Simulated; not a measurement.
# AlBiO4: what a guessed cell relaxes into

The task: take a trial cell of AlBiO4 to zero force and stress.

Computed with an electronic-structure code (DFT PBE, scalar-relativistic, plane waves, PAW, unless a step's input says otherwise).

### Step 1. Starting point

It takes space group F-43m (No. 216, cubic). Conventional cell: a = 6.859 Å, b = 6.859 Å, c = 6.859 Å, α = 90.00°, β = 90.00°, γ = 90.00°. Al (site symmetry -43m) has 12 O at 2.85 Å and 4 Bi at 2.97 Å as nearest neighbours. Around Bi (site symmetry -43m) lie 12 O at 2.84 Å and 4 Al at 2.97 Å. O (site symmetry 3m) is surrounded by 6 O at 2.39 to 2.46 Å and 3 Bi at 2.84 Å and 3 Al at 2.85 Å.

Structure file:

```cif
data_structure
_symmetry_space_group_name_H-M 'P 1'
_symmetry_Int_Tables_number 1
_cell_length_a 4.8502
_cell_length_b 4.8502
_cell_length_c 4.8502
_cell_angle_alpha 60.000
_cell_angle_beta 60.000
_cell_angle_gamma 60.000
_cell_volume 80.68
loop_
_atom_site_label
_atom_site_type_symbol
_atom_site_fract_x
_atom_site_fract_y
_atom_site_fract_z
_atom_site_occupancy
Al1 Al 0.50000 0.50000 0.50000 1
Bi1 Bi 0.75000 0.75000 0.75000 1
O1 O 0.63016 0.12328 0.12328 1
O2 O 0.12328 0.12328 0.12328 1
O3 O 0.12328 0.63016 0.12328 1
O4 O 0.12328 0.12328 0.63016 1
```

A structure generator made this guess: species swapped into a database cell of MnBe4Al (F-43m, No. 216), with O on the Be sites and Bi on the Mn sites. Lengths come from tabulated atomic sizes and are only a guess.

### Step 2. The guess as it stands, on a coarse mesh

Contents of input.yaml:

```yaml
crystal:
  lattice:
    - [0.0, 3.42958136, 3.42958136]
    - [3.42958136, 0.0, 3.42958136]
    - [3.42958136, 3.42958136, 0.0]
  atoms:
    - { symbol: Al, position: [0.5, 0.5, 0.5] }
    - { symbol: Bi, position: [0.75, 0.75, 0.75] }
    - { symbol: O, position: [0.63015576, 0.12328141, 0.12328141] }
    - { symbol: O, position: [0.12328141, 0.12328141, 0.12328141] }
    - { symbol: O, position: [0.12328141, 0.63015576, 0.12328141] }
    - { symbol: O, position: [0.12328141, 0.12328141, 0.63015576] }
basis:
  ecutwfc: 420
kpoints:
  mp_grid: { grid: [4, 4, 4] }
hamiltonian:
  xc: pbe
scf:
  occupations: { method: gaussian, width: 0.1 }
  lower_state_search: "off"
output:
  forces: true
  stress: true
  eigenvalues: true
```

Launch:

```sh
dft run input.yaml --threads 1 --pin off --max-ram 2560MiB --backend cpu --events-out ev --progress --plain --runs-dir out
```

Log, shortened:

```text
Warning: RAYON_NUM_THREADS=1 ignored (pool sized by the plan → 1); use --threads N
[...]
Pseudopotentials: kind: paw
Pseudopotential: Al, paw, valence charge 3, recommended cutoff 420 eV (normal), Al.paw
Pseudopotential: Bi, paw, valence charge 15, recommended cutoff 420 eV (normal), Bi.paw
Pseudopotential: O, paw, valence charge 6, recommended cutoff 420 eV (normal), O.paw
Functional definition: PBE
[...]
Crystal: 6 atoms, lattice volume = 80.678 Å³
Basis set: ecut = 420 eV, 1591 PW (Γ), exchange–correlation on 72×72×72 points (8 copies of the dense FFT grid, shifted against one another)
Bands: 27, of which v1, the nominal top of the filled ones, is band 21 counted from 1 (20 counted from 0)
Symmetry: 24 space group operations
Space group: F-43m (ITA 216), of the structure as read, at distance tolerance 4.3e-5 Å
k-points: 8 of 64 (time reversal used)
[...]
SCF iter   1: F=—  HF=-15189.087993 eV  |F-HF|=—  |Δ(HF+E_count)|=         —  Δρ=2.56e-2  dr2=2.13e-1  ethr=1.77e-3  ⟨swp⟩=6.1  Hψ=965  notcnv=0
[...]
SCF iter   6: F=-15189.034511 eV  HF=-15189.034511 eV  |F-HF|=7.14e-8  |Δ(HF+E_count)|=   2.52e-7  Δρ=1.16e-5  dr2=4.63e-8  ethr=2.38e-10  ⟨swp⟩=5.5  Hψ=1134  notcnv=0
[...]
SCF converged after 6 iterations
Free energy (F): -15189.034511 eV
[...]
E sigma→0 (E₀):  -15189.019553 eV
Entropy (-TS):   -0.029918 eV (-4.986 meV/atom)
Fermi energy:    7.733004 eV
[...]
--- Forces (eV/Å), atoms counted from 1 ---
  atom   1  Al     0.00000000    -0.00000000     0.00000000
  atom   2  Bi    -0.00000000     0.00000000     0.00000000
  atom   3  O      0.32088784    -0.32088784    -0.32088784
  atom   4  O      0.32088784     0.32088784     0.32088784
  atom   5  O     -0.32088784     0.32088784    -0.32088784
  atom   6  O     -0.32088784    -0.32088784     0.32088784
[...]
--- Stress (GPa, compression-positive) ---
       -9.400475       0.000000       0.000000
       -0.000000      -9.400475      -0.000000
        0.000000      -0.000000      -9.400475
  P = ⅓ Tr σ = -9.4005 GPa (-94.005 kbar)
--- Band table (eV; the first three rows and the last of 8) ---
  k-point 0: bands = ["-15.6242", "-15.6242", "-15.6242", "-15.5842", "-15.5842", "-10.8006", "-8.3150", "-8.3150", "-8.3150", "-2.4976", "2.5368", "3.2567", "3.2567", "3.2567", "4.6963", "4.6963", "6.9855", "7.5795", "7.5795", "7.5795", "7.7176", "7.7176", "7.7176", "8.2993", "8.2993", [...]
[...]
```

Wall time 2.1 s (1 thread of Arm Neoverse V1, shared host); peak memory 0.37 GiB.

The probe gives pressure -9.4 GPa, largest force 0.56 eV/Å, gap on this mesh none (metal). A cheap, loose relaxation comes first.

### Step 3. Coarse relaxation

input.yaml, as its differences from that of step 2:

```diff
@@ -25 +25,6 @@
   eigenvalues: true
+relax:
+  adjacent_minimum: "off"
+  f_tol: 0.04
+  max_steps: 70
+  cell: { stress_tol: 0.4 }
```

Launch:

```sh
dft run input.yaml --threads 1 --pin off --max-ram 2560MiB --backend cpu --events-out ev --progress --plain --runs-dir out
```

Log:

```text
Warning: RAYON_NUM_THREADS=1 ignored (pool sized by the plan → 1); use --threads N
Engine: dft, aarch64-unknown-linux-gnu
Pseudopotentials: kind: paw
Pseudopotential: Al, paw, valence charge 3, recommended cutoff 420 eV (normal), Al.paw
Pseudopotential: Bi, paw, valence charge 15, recommended cutoff 420 eV (normal), Bi.paw
Pseudopotential: O, paw, valence charge 6, recommended cutoff 420 eV (normal), O.paw
Functional definition: PBE
  parameter kappa = 0.804
  parameter beta = 0.06672455060314922
  exchange = pbe_x(kappa = kappa, mu = beta*pi^2/3)
  correlation = pbe_c(beta = beta)
Crystal: 6 atoms, lattice volume = 80.678 Å³
Basis set: ecut = 420 eV, 1591 PW (Γ), exchange–correlation on 72×72×72 points (8 copies of the dense FFT grid, shifted against one another)
Bands: 27, of which v1, the nominal top of the filled ones, is band 21 counted from 1 (20 counted from 0)
Symmetry: 24 space group operations
Space group: F-43m (ITA 216), of the structure as read, at distance tolerance 4.3e-5 Å
k-points: 8 of 64 (time reversal used)
Non-local potential: Al, projectors of the file, l = 0: 2, l = 1: 2, l = 2: 1
Non-local potential: Bi, projectors of the file, l = 0: 2, l = 1: 2, l = 2: 2, l = 3: 2
Non-local potential: O, projectors of the file, l = 0: 2, l = 1: 2, l = 2: 1
PAW form: soft (Blöchl's): semilocal exchange-correlation on the pseudo side does not see the compensation charge
PAW one-centre angular grid: Al, 110 points (default); XC on 64 Gauss nodes
PAW one-centre angular grid: Bi, 590 points (default); XC on 64 Gauss nodes
PAW one-centre angular grid: O, 110 points (default); XC on 64 Gauss nodes
Initial density: superposition of atomic densities (neutral atoms: chi_scale 0, normalization atom), corrected by the library's trained network
Initial wavefunctions: pseudopotential atomic-orbital guess
Functional: x = pbe(κ = 0.804, μ = 0.2195149727645171), c = pbe(β = 0.06672455060314922)
SCF iter   1: F=—  HF=-15189.087992 eV  |F-HF|=—  |Δ(HF+E_count)|=         —  Δρ=2.56e-2  dr2=2.13e-1  ethr=1.77e-3  ⟨swp⟩=6.1  Hψ=965  notcnv=0
preconditioner: auto → none  [insulator: Δε(μ)=0.142 eV  Ē_g=12.604 eV  σ=0.100 eV  W_gap=0.67  n_scr=14 (ndim 8)  ℏωp=26.8 eV  f_vac=0.000  D(μ)=3.59/eV (n_scr^D=26)  ε∞_Penn≈5.5]
SCF iter   2: F=—  HF=-15189.035412 eV  |F-HF|=—  |Δ(HF+E_count)|=   5.26e-2  Δρ=3.50e-3  dr2=6.90e-3  ethr=5.08e-4  ⟨swp⟩=1.1  Hψ=283  notcnv=0
SCF iter   3: F=—  HF=-15189.034596 eV  |F-HF|=—  |Δ(HF+E_count)|=   8.16e-4  Δρ=1.19e-3  dr2=1.07e-3  ethr=1.64e-5  ⟨swp⟩=1.1  Hψ=217  notcnv=0
SCF iter   4: F=—  HF=-15189.034500 eV  |F-HF|=—  |Δ(HF+E_count)|=   9.58e-5  Δρ=1.41e-4  dr2=1.62e-5  ethr=2.55e-6  ⟨swp⟩=2.1  Hψ=283  notcnv=0
SCF iter   5: F=—  HF=-15189.034511 eV  |F-HF|=—  |Δ(HF+E_count)|=   1.16e-5  Δρ=5.85e-5  dr2=2.57e-6  ethr=3.86e-8  ⟨swp⟩=2.0  Hψ=328  notcnv=0
SCF iter   6: F=-15189.034511 eV  HF=-15189.034511 eV  |F-HF|=7.13e-8  |Δ(HF+E_count)|=   2.52e-7  Δρ=1.16e-5  dr2=4.62e-8  ethr=2.38e-10  ⟨swp⟩=5.5  Hψ=1139  notcnv=0
SCF 1 converged in 6 iterations: F = -15189.034511 eV  dr2 = 4.62e-8
relax step   1: F+E_penalty+E_count = -15189.03451130 eV  Δ(F+E_penalty+E_count) = +0.000e0 eV  max|allowed force component| = 3.209e-1 eV/Å  Δτ_max = 0.0000 Å  P = -9.400 GPa  Ω = 80.678 Å³  (6 SCF iters, dr2 threshold 1.00e-7 eV, accepted)
Crystal: 6 atoms, lattice volume = 69.448 Å³
Basis set: ecut = 420 eV, 1363 PW (Γ), exchange–correlation on 72×72×72 points (8 copies of the dense FFT grid, shifted against one another)
Initial density: handed on by an earlier stage of this run
Initial wavefunctions: those handed on with the density
iter 1 solved again at ethr=2.62e-4 eV; its pass at ethr=3.10e-3 eV (dr2=1.10e-1 eV) is discarded
SCF iter   1: F=—  HF=-15189.429747 eV  |F-HF|=—  |Δ(HF+E_count)|=         —  Δρ=1.56e-2  dr2=1.09e-1  ethr=2.62e-4  ⟨swp⟩=1.0  Hψ=1172  notcnv=0
preconditioner: auto → Kerker (q_TF=auto, 2.509 Å⁻¹)  [metal: Δε(μ)=0.094 eV  Ē_g=13.437 eV  σ=0.100 eV  W_gap=0.49  n_scr=14 (ndim 8)  ℏωp=28.9 eV  f_vac=0.000  D(μ)=3.35/eV (n_scr^D=26)]
SCF iter   2: F=—  HF=-15189.412098 eV  |F-HF|=—  |Δ(HF+E_count)|=   1.76e-2  Δρ=8.51e-3  dr2=4.47e-2  ethr=2.58e-4  ⟨swp⟩=1.0  Hψ=216  notcnv=0
preconditioner: auto → none  [insulator: Δε(μ)=0.097 eV  Ē_g=13.415 eV  σ=0.100 eV  W_gap=0.50  n_scr=14 (ndim 8)  ℏωp=28.9 eV  f_vac=0.000  D(μ)=3.41/eV (n_scr^D=26)  ε∞_Penn≈5.6]
SCF iter   3: F=—  HF=-15189.398871 eV  |F-HF|=—  |Δ(HF+E_count)|=   1.32e-2  Δρ=1.00e-3  dr2=3.66e-4  ethr=1.06e-4  ⟨swp⟩=2.4  Hψ=350  notcnv=0
SCF iter   4: F=—  HF=-15189.398901 eV  |F-HF|=—  |Δ(HF+E_count)|=   2.99e-5  Δρ=3.87e-4  dr2=1.02e-4  ethr=8.72e-7  ⟨swp⟩=2.0  Hψ=345  notcnv=0
SCF iter   5: F=—  HF=-15189.398866 eV  |F-HF|=—  |Δ(HF+E_count)|=   3.45e-5  Δρ=6.21e-5  dr2=1.40e-6  ethr=2.42e-7  ⟨swp⟩=2.0  Hψ=302  notcnv=0
SCF iter   6: F=-15189.398867 eV  HF=-15189.398867 eV  |F-HF|=5.81e-9  |Δ(HF+E_count)|=   9.86e-7  Δρ=8.45e-6  dr2=2.58e-8  ethr=1.43e-9  ⟨swp⟩=7.1  Hψ=1094  notcnv=0
SCF 2 converged in 6 iterations: F = -15189.398867 eV  dr2 = 2.58e-8
relax step   2: F+E_penalty+E_count = -15189.39886725 eV  Δ(F+E_penalty+E_count) = -3.644e-1 eV  max|allowed force component| = 1.008e-1 eV/Å  Δτ_max = 0.0569 Å  P = +5.256 GPa  Ω = 69.448 Å³  energy of the carried Pulay correction = +4.663e-2 eV  (6 SCF iters, dr2 threshold 6.00e-7 eV, accepted)
Crystal: 6 atoms, lattice volume = 69.459 Å³
iter 1 solved again at ethr=1.15e-7 eV; its pass at ethr=3.10e-3 eV (dr2=4.83e-5 eV) is discarded
SCF iter   1: F=—  HF=-15189.400729 eV  |F-HF|=—  |Δ(HF+E_count)|=         —  Δρ=5.71e-4  dr2=4.93e-5  ethr=1.15e-7  ⟨swp⟩=1.0  Hψ=869  notcnv=0
preconditioner: auto → none  [insulator: Δε(μ)=0.098 eV  Ē_g=13.370 eV  σ=0.100 eV  W_gap=0.51  n_scr=14 (ndim 8)  ℏωp=28.9 eV  f_vac=0.000  D(μ)=3.48/eV (n_scr^D=26)  ε∞_Penn≈5.7]
SCF iter   2: F=—  HF=-15189.400729 eV  |F-HF|=—  |Δ(HF+E_count)|=   3.55e-7  Δρ=2.85e-4  dr2=7.82e-6  ethr=1.15e-7  ⟨swp⟩=2.2  Hψ=261  notcnv=0
iter 3 did not close the SCF: its close was put off for the readings that it lacked (scf_convergence_deferred on its scf_iter line)
SCF iter   3: F=-15189.400730 eV  HF=-15189.400730 eV  |F-HF|=9.17e-8  |Δ(HF+E_count)|=   1.03e-6  Δρ=4.77e-5  dr2=4.36e-7  ethr=1.86e-8  ⟨swp⟩=1.4  Hψ=234  notcnv=0
iter 4 did not close the SCF: its close was put off for the readings that it lacked (scf_convergence_deferred on its scf_iter line)
SCF iter   4: F=-15189.400730 eV  HF=-15189.400730 eV  |F-HF|=4.05e-9  |Δ(HF+E_count)|=   1.51e-9  Δρ=7.81e-6  dr2=7.52e-9  ethr=1.04e-9  ⟨swp⟩=2.0  Hψ=296  notcnv=0
iter 5 did not close the SCF: its close was put off for the readings that it lacked (scf_convergence_deferred on its scf_iter line)
SCF iter   5: F=-15189.400730 eV  HF=-15189.400730 eV  |F-HF|=1.82e-11  |Δ(HF+E_count)|=   4.35e-9  Δρ=5.56e-7  dr2=9.38e-11  ethr=1.79e-11  ⟨swp⟩=1.4  Hψ=231  notcnv=0
SCF iter   6: F=-15189.400730 eV  HF=-15189.400730 eV  |F-HF|=1.82e-12  |Δ(HF+E_count)|=  3.64e-12  Δρ=6.95e-8  dr2=1.94e-12  ethr=1.00e-12  ⟨swp⟩=1.0  Hψ=464  notcnv=0
SCF 3 converged in 6 iterations: F = -15189.400730 eV  dr2 = 1.94e-12
relax step   3: F+E_penalty+E_count = -15189.40072982 eV  Δ(F+E_penalty+E_count) = -1.863e-3 eV  max|allowed force component| = 8.002e-2 eV/Å  Δτ_max = 0.0026 Å  P = +5.244 GPa  Ω = 69.459 Å³  energy of the carried Pulay correction = +4.659e-2 eV  (6 SCF iters, dr2 threshold 6.00e-7 eV, accepted)
[... 12 lines left out ...]
relax step   4: F+E_penalty+E_count = -15189.43464942 eV  Δ(F+E_penalty+E_count) = -3.392e-2 eV  max|allowed force component| = 1.522e-2 eV/Å  Δτ_max = 0.0109 Å  P = -0.898 GPa  Ω = 73.070 Å³  energy of the carried Pulay correction = +3.085e-2 eV  (6 SCF iters, dr2 threshold 6.00e-7 eV, accepted)
[... 12 lines left out ...]
relax step   5: F+E_penalty+E_count = -15189.43867404 eV  Δ(F+E_penalty+E_count) = -4.025e-3 eV  max|allowed force component| = 5.368e-3 eV/Å  Δτ_max = 0.0025 Å  P = -0.035 GPa  Ω = 72.522 Å³  energy of the carried Pulay correction = +3.318e-2 eV  (6 SCF iters, dr2 threshold 6.00e-7 eV, accepted)
[... 12 lines left out ...]
relax step   6: F+E_penalty+E_count = -15189.41801519 eV  Δ(F+E_penalty+E_count) = +2.066e-2 eV  max|allowed force component| = 5.622e-3 eV/Å  Δτ_max = 0.0000 Å  P = -0.531 GPa  Ω = 72.522 Å³  stress off target by 5.31e-1 GPa  SCF on the basis re-selected at this cell (its energy is not comparable with the rows above)  (6 SCF iters)
[... 13 lines left out ...]
relax step   7: F+E_penalty+E_count = -15189.42012810 eV  Δ(F+E_penalty+E_count) = -2.113e-3 eV  max|allowed force component| = 1.371e-3 eV/Å  Δτ_max = 0.0009 Å  P = +0.013 GPa  Ω = 72.183 Å³  energy of the carried Pulay correction = +1.541e-3 eV  (6 SCF iters, dr2 threshold 6.00e-7 eV, accepted)
iter 1 solved again at ethr=2.38e-7 eV; its pass at ethr=3.10e-3 eV (dr2=1.00e-4 eV) is discarded
SCF iter   1: F=—  HF=-15189.417953 eV  |F-HF|=—  |Δ(HF+E_count)|=         —  Δρ=6.12e-5  dr2=4.66e-7  ethr=2.38e-7  ⟨swp⟩=3.2  Hψ=1572  notcnv=0
preconditioner: auto → Kerker (q_TF=auto, 2.493 Å⁻¹)  [metal: Δε(μ)=0.070 eV  Ē_g=13.181 eV  σ=0.100 eV  W_gap=0.38  n_scr=14 (ndim 8)  ℏωp=28.3 eV  f_vac=0.000  D(μ)=3.56/eV (n_scr^D=26)]
SCF iter   2: F=—  HF=-15189.417966 eV  |F-HF|=—  |Δ(HF+E_count)|=   1.34e-5  Δρ=2.93e-5  dr2=7.77e-8  ethr=1.11e-9  ⟨swp⟩=2.0  Hψ=370  notcnv=0
iter 3 did not close the SCF: its close was put off for the readings that it lacked (scf_convergence_deferred on its scf_iter line)
SCF iter   3: F=-15189.417966 eV  HF=-15189.417966 eV  |F-HF|=4.62e-9  |Δ(HF+E_count)|=   1.93e-7  Δρ=4.73e-6  dr2=3.77e-9  ethr=1.85e-10  ⟨swp⟩=2.0  Hψ=343  notcnv=0
iter 4 did not close the SCF: its close was put off for the readings that it lacked (scf_convergence_deferred on its scf_iter line)
SCF iter   4: F=-15189.417966 eV  HF=-15189.417966 eV  |F-HF|=6.00e-11  |Δ(HF+E_count)|=   5.83e-9  Δρ=3.14e-7  dr2=9.94e-11  ethr=8.97e-12  ⟨swp⟩=2.6  Hψ=367  notcnv=0
iter 5 did not close the SCF: its close was put off for the readings that it lacked (scf_convergence_deferred on its scf_iter line)
SCF iter   5: F=-15189.417966 eV  HF=-15189.417966 eV  |F-HF|=2.18e-11  |Δ(HF+E_count)|=  9.09e-12  Δρ=1.42e-7  dr2=3.01e-11  ethr=1.00e-12  ⟨swp⟩=1.0  Hψ=216  notcnv=0
iter 6 did not close the SCF: its close was put off for the readings that it lacked (scf_convergence_deferred on its scf_iter line)
SCF iter   6: F=-15189.417966 eV  HF=-15189.417966 eV  |F-HF|=5.46e-12  |Δ(HF+E_count)|=  9.09e-12  Δρ=3.16e-8  dr2=1.34e-12  ethr=1.00e-12  ⟨swp⟩=1.0  Hψ=216  notcnv=0
SCF iter   7: F=-15189.417966 eV  HF=-15189.417966 eV  |F-HF|=9.09e-12  |Δ(HF+E_count)|=  1.82e-12  Δρ=8.18e-9  dr2=4.26e-14  ethr=1.00e-12  ⟨swp⟩=1.8  Hψ=486  notcnv=0
SCF 8 converged in 7 iterations: F = -15189.417966 eV  dr2 = 4.26e-14
relax step   8: F+E_penalty+E_count = -15189.41796627 eV  Δ(F+E_penalty+E_count) = +2.162e-3 eV  max|allowed force component| = 1.117e-3 eV/Å  Δτ_max = 0.0000 Å  P = -0.012 GPa  Ω = 72.183 Å³  stress off target by 1.23e-2 GPa  SCF on the basis re-selected at this cell (its energy is not comparable with the rows above)  (7 SCF iters)
basis re-selected at this cell: Δ(F+E_penalty+E_count) = +2.162e-3 eV, ΔP = -0.026 GPa vs the last step (what re-selecting the basis moved, of the pressure what is left beyond the Pulay correction that the steps carried, after the strain that the cell walked since its last selection, with what the two solves' SCF thresholds leave and, on support functions, any second-order correction that the steps lacked; it is no measure of the basis error at this ecutwfc). This SCF's stress stands 1.23e-2 GPa from its target on what of the cell is left free (relax.cell.stress_tol is 4.00e-1 GPa) and its largest allowed force component is 1.12e-3 eV/Å (relax.f_tol is 4.00e-2 eV/Å): within both
SCF converged after 7 iterations
Free energy (F): -15189.417966 eV
Harris-Foulkes:  -15189.417966 eV  (|F-HF|=9.09e-12)
Internal energy: -15189.400143 eV  (E = F + TS)
E sigma→0 (E₀):  -15189.409055 eV
Entropy (-TS):   -0.017823 eV (-2.971 meV/atom)
Fermi energy:    9.387719 eV
--- Per-component energies (eV) ---
  E_band       = -59.831787
  E_kinetic    = 1001.126075
  E_local      = -2525.332024  (includes V_loc(G=0)·N_el)
  E_nonlocal   = 767.626479
  E_hartree    = 831.714976
  E_xc         = -480.512388
  E_vxc        = -542.060095  (∫ρ·V_xc dr)
  E_paw        = -11755.479652  (= ΣΔE_a)
  E_vpaw       = -424.630497  (= ΣTr[D̂ρ^β])
  E_aug_tail   = 0.008326  (compensation charges beyond the density's cutoff)
  E_ewald      = -3028.551936
  E_smearing   = -0.017823  (= −TS)
  E_closure    = 0.000000  (closes the sum)
  Σ components = -15189.417966   (vs F -15189.417966, Δ=0.00e0)
--- Forces (eV/Å), atoms counted from 1 ---
  atom   1  Al     0.00000000    -0.00000000    -0.00000000
  atom   2  Bi    -0.00000000     0.00000000     0.00000000
  atom   3  O     -0.00111695     0.00111695     0.00111695
  atom   4  O     -0.00111695    -0.00111695    -0.00111695
  atom   5  O      0.00111695    -0.00111695     0.00111695
  atom   6  O      0.00111695     0.00111695    -0.00111695
  max |Σ_I F_I| component: 1.13e-16 eV/Å
--- Stress (GPa, compression-positive) ---
       -0.012319       0.000000       0.000000
        0.000000      -0.012319      -0.000000
        0.000000       0.000000      -0.012319
  P = ⅓ Tr σ = -0.0123 GPa (-0.123 kbar)
--- Band table (eV; the first three rows and the last of 8) ---
  k-point 0: bands = ["-13.9058", "-13.9058", "-13.9058", "-13.8558", "-13.8558", "-10.0111", "-6.8625", "-6.8625", "-6.8625", "-0.8897", "3.5158", "4.2411", "4.2411", "4.2411", "5.8474", "5.8474", "9.1163", "9.2226", "9.2226", "9.2226", "9.2726", "9.2726", "9.2726", "10.0973", "10.0973", "10.0973", "16.8324"]
  k-point 1: bands = ["-13.9067", "-13.9018", "-13.9018", "-13.8583", "-13.8583", "-9.6986", "-7.3087", "-6.8737", "-6.8737", "-1.2102", "3.8553", "4.3623", "4.3623", "4.8924", "5.6668", "5.6668", "7.4490", "8.5548", "8.5548", "9.2103", "9.2391", "9.9124", "9.9124", "10.5468", "10.5468", "12.5123", "15.6949"]
  k-point 2: bands = ["-13.9079", "-13.8986", "-13.8986", "-13.8600", "-13.8600", "-9.2017", "-7.9374", "-6.8845", "-6.8845", "-1.4627", "3.9854", "4.2146", "4.2146", "5.4574", "6.3747", "6.3747", "7.3993", "7.3993", "7.6847", "8.7579", "9.2555", "9.9763", "9.9763", "11.5532", "11.5532", "12.0116", "16.4213"]
  k-point 7: bands = ["-13.9072", "-13.8985", "-13.8893", "-13.8754", "-13.8571", "-8.6935", "-8.2318", "-7.0511", "-7.0162", "-1.6615", "2.7473", "4.6925", "5.0025", "6.3523", "6.6391", "6.6630", "6.9684", "7.3377", "8.3063", "8.3192", "9.2598", "9.5634", "9.9610", "10.7446", "11.1611", "14.2952", "15.2665"]
--- Relaxed structure (6 steps of the walk, 6 accepted, 2 SCFs on fresh bases) ---
  F+E_penalty+E_count = -15189.41796627 eV   max|allowed force component| = 1.117e-3 eV/Å   (the final SCF, on the basis selected at the relaxed cell)
  cell:  # Å, volume = 72.1826 Å³
    - [-8.913144450833571e-33, 3.304716603731647, 3.304716603731647]
    - [3.304716603731647, -9.89108926761326e-34, 3.304716603731647]
    - [3.304716603731647, 3.304716603731647, -3.9177674690439654e-33]
  atoms:
    - { symbol: Al, position: [0.49999999999999994, 0.49999999999999994, 0.49999999999999994] }
    - { symbol: Bi, position: [0.7499999999999999, 0.7499999999999999, 0.7499999999999999] }
    - { symbol: O, position: [0.6119784208392516, 0.12934052638691612, 0.12934052638691612] }
    - { symbol: O, position: [0.12934052638691612, 0.12934052638691612, 0.12934052638691612] }
    - { symbol: O, position: [0.12934052638691612, 0.6119784208392516, 0.12934052638691612] }
    - { symbol: O, position: [0.12934052638691612, 0.12934052638691612, 0.6119784208392516] }
```

It took 18 s on 1 thread of Arm Neoverse V1, shared host; peak memory 0.39 GiB.

Step by step:

```
step  E - E(step 1) (eV/cell)  largest force component (eV/Å)  pressure (GPa)  volume (Å³)
   1                   0.0000                          0.3209           -9.40        80.68
   2                  -0.3644                          0.1008            5.26        69.45
   3                  -0.3662                          0.0800            5.24        69.46
   4                  -0.4001                          0.0152           -0.90        73.07
   5                  -0.4042                          0.0054           -0.04        72.52
   6                  -0.3835                          0.0056           -0.53        72.52
   7                  -0.3856                          0.0014            0.01        72.18
   8                  -0.3835                          0.0011           -0.01        72.18
```

Step 1 is the start. Steps 6, 8 each repeat the geometry before them on a plane-wave basis chosen anew, so the energy can jump there without any move.

Lengths and angles in the start's conventional setting:

|  | before | after | change |
| --- | --- | --- | --- |
| a (Å) | 6.859 | 6.609 | -3.6 % |
| b (Å) | 6.859 | 6.609 | -3.6 % |
| c (Å) | 6.859 | 6.609 | -3.6 % |
| volume (Å³/atom) | 13.45 | 12.03 | -10.5 % |
| shortest distance (Å) | 2.392 | 2.256 | -5.7 % |
| space group (0.01 Å) | F-43m | F-43m | same |

The run keeps the 24 symmetry operations of the start, so it could not have lowered the symmetry.

(Continued in part 2 of 2.)
